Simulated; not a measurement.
Relaxation of a periodic cell of 25 atoms, Si8AsO16 (host SiO2, host structure P1, interstitial As), to a largest force component of 0.08 eV/Å in at most 25 steps.

Level of theory: DFT PBEsol, scalar-relativistic, plane waves, PAW. Settings: accuracy low, PAW set soft_1, cutoff 420 eV, k mesh 2x2x2, fermi-dirac smearing 0.02 eV, spin collinear.

```xyz
25
Lattice="-5.6579 -5.2657 0.0000 4.5381 -5.2657 0.0000 2.0996 2.2759 6.2332" Properties=species:S:1:pos:R:3
Si -0.921 -6.305 1.461
Si -2.619 -5.408 3.711
Si -3.489 -7.108 0.276
Si 1.438 -2.761 2.847
O -0.641 -7.614 2.401
O -3.616 -4.122 3.737
O -1.981 -6.553 0.262
O 2.169 -2.995 1.421
O 1.086 -0.692 0.764
O -1.558 -5.205 2.472
O 2.172 -1.518 3.597
O -1.775 -5.472 5.082
Si -0.361 -1.039 1.461
Si 2.479 -5.408 3.711
Si 1.609 -7.108 0.276
Si 0.878 -8.026 2.847
O -0.081 -2.348 2.401
O 1.482 -4.122 3.737
O 3.117 -6.553 0.262
O -2.929 -2.995 1.421
O 0.526 -5.957 0.764
O 3.540 -5.205 2.472
O 1.612 -6.784 3.597
O 3.323 -5.472 5.082
As 3.993 -3.050 4.696
```

Question: Where does it end, and by what steps?

Answer: It converged. The force dipped under the threshold on the way, but the program's further checks kept it going. Limits of this set-up: coarse k mesh, PAW files made for another functional, a small cell, in which the defect meets its images, low accuracy level. After 16 steps the energy has fallen by 1.293 eV; As25 moved furthest, 2.69 Å. Parted: Si15–As25 (2.56 → 3.80 Å).

```
step  energy less start (eV)  largest force component (eV/Å)  accepted
   0                  0.0000                           1.821       yes
   1                 -0.4531                           0.852       yes
   2                 -0.7608                           0.562       yes
   3                 -0.9398                           0.320       yes
   4                 -1.0254                           0.237       yes
   5                 -1.0729                           0.198       yes
   6                 -1.1141                           0.171       yes
   7                 -1.1339                           0.178       yes
   8                 -1.1531                           0.135       yes
   9                 -1.1833                           0.122       yes
  10                 -1.2088                           0.099       yes
  11                 -1.2386                           0.164       yes
  12                 -1.2623                           0.108       yes
  13                 -1.2815                           0.083       yes
  14                 -1.1653                           1.009        no
  15                 -1.2912                           0.048       yes
  16                 -1.2935                           0.040       yes
```

```xyz
25
Lattice="-5.6579 -5.2657 0.0000 4.5381 -5.2657 0.0000 2.0996 2.2759 6.2332" Properties=species:S:1:pos:R:3
Si -0.997 -6.329 1.454
Si -2.687 -5.435 3.668
Si -3.584 -7.124 0.290
Si 1.361 -2.790 2.851
O -0.770 -7.638 2.429
O -3.726 -4.181 3.613
O -2.115 -6.441 0.277
O 2.033 -3.058 1.388
O 0.989 -0.757 0.847
O -1.562 -5.220 2.501
O 2.161 -1.578 3.601
O -1.931 -5.369 5.083
Si -0.466 -1.122 1.498
Si 2.419 -5.449 3.594
Si 1.490 -7.258 0.200
Si 0.766 -8.121 2.701
O -0.185 -2.363 2.549
O 1.410 -4.176 3.682
O 3.036 -6.773 0.299
O -3.185 -3.241 1.229
O 0.431 -6.074 0.680
O 3.491 -5.178 2.399
O 1.670 -6.853 3.236
O 3.284 -5.522 4.954
As 6.122 -1.769 5.740
```

Whether the end is a true minimum wasn't checked by a vibrational analysis.

Time of the run: 3.3 min on 2 threads of Arm Neoverse V2 (shared host), peak memory 0.94 GiB.
